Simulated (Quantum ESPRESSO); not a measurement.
**InPt under changes of volume**

One of the cells (18.774 Å³/atom); the others are scaled copies at fixed shape and fractional positions:

```xyz
2
Lattice="1.5824 0.9136 4.3286 -1.5824 0.9136 4.3286 0.0000 -1.8272 4.3286" Properties=species:S:1:pos:R:3 pbc="T T T"
Pt    0.0000    0.0000    0.0000
In    0.0000    0.0000    6.4930
```

The cell comes from a database or a generator and needn't be the stable form of this composition.

- Program: Quantum ESPRESSO 7.5
- Functional: LDA
- Potentials or basis: GBRV 1.5 LDA
- Cutoff: 762 eV
- Density cutoff: 6095 eV
- k mesh: 10 × 10 × 10
- Occupations: fermi-dirac, width 0.05 eV
- Spin: no spin polarisation

```tsv
volume (Å³/atom)	energy over the lowest point (meV/atom)	pressure (GPa)
17.648	0.00	-3.0
18.023	10.21	-6.1
18.399	27.14	-8.8
18.774	49.88	-11.1
19.150	77.66	-13.1
19.525	?	?
19.901	145.68	-16.3
```

Q: What does the run at 19.525 Å³/atom give?

A: Energy over the lowest point 109.80 meV/atom; pressure -14.8 GPa.

Worked out: A Birch-Murnaghan fit of order 3 (a polynomial in V^(-2/3)) to the other rows has its minimum at 17.35 Å³/atom, just outside them, with B0 = V·E''(V) = 170 GPa and B' = 5.5 at fixed shape and positions, which overstates the stiffness. It gives 109.75 meV/atom at 19.525 Å³/atom, against the run's 109.80, and -dE/dV = -14.5 GPa, against -14.8.

Energies are extrapolated to zero smearing.

Time and hardware: 7 timed runs behind this (LDA single point; inputs of 2 atoms) took 72 to 79 s of wall time each (median 75 s), on 2 MPI ranks of Arm Neoverse V2. Launch command: `OMP_NUM_THREADS=1 mpirun -n 2 pw.x -nk 2 -in pw.in > pw.out`. The hosts were shared with other jobs.
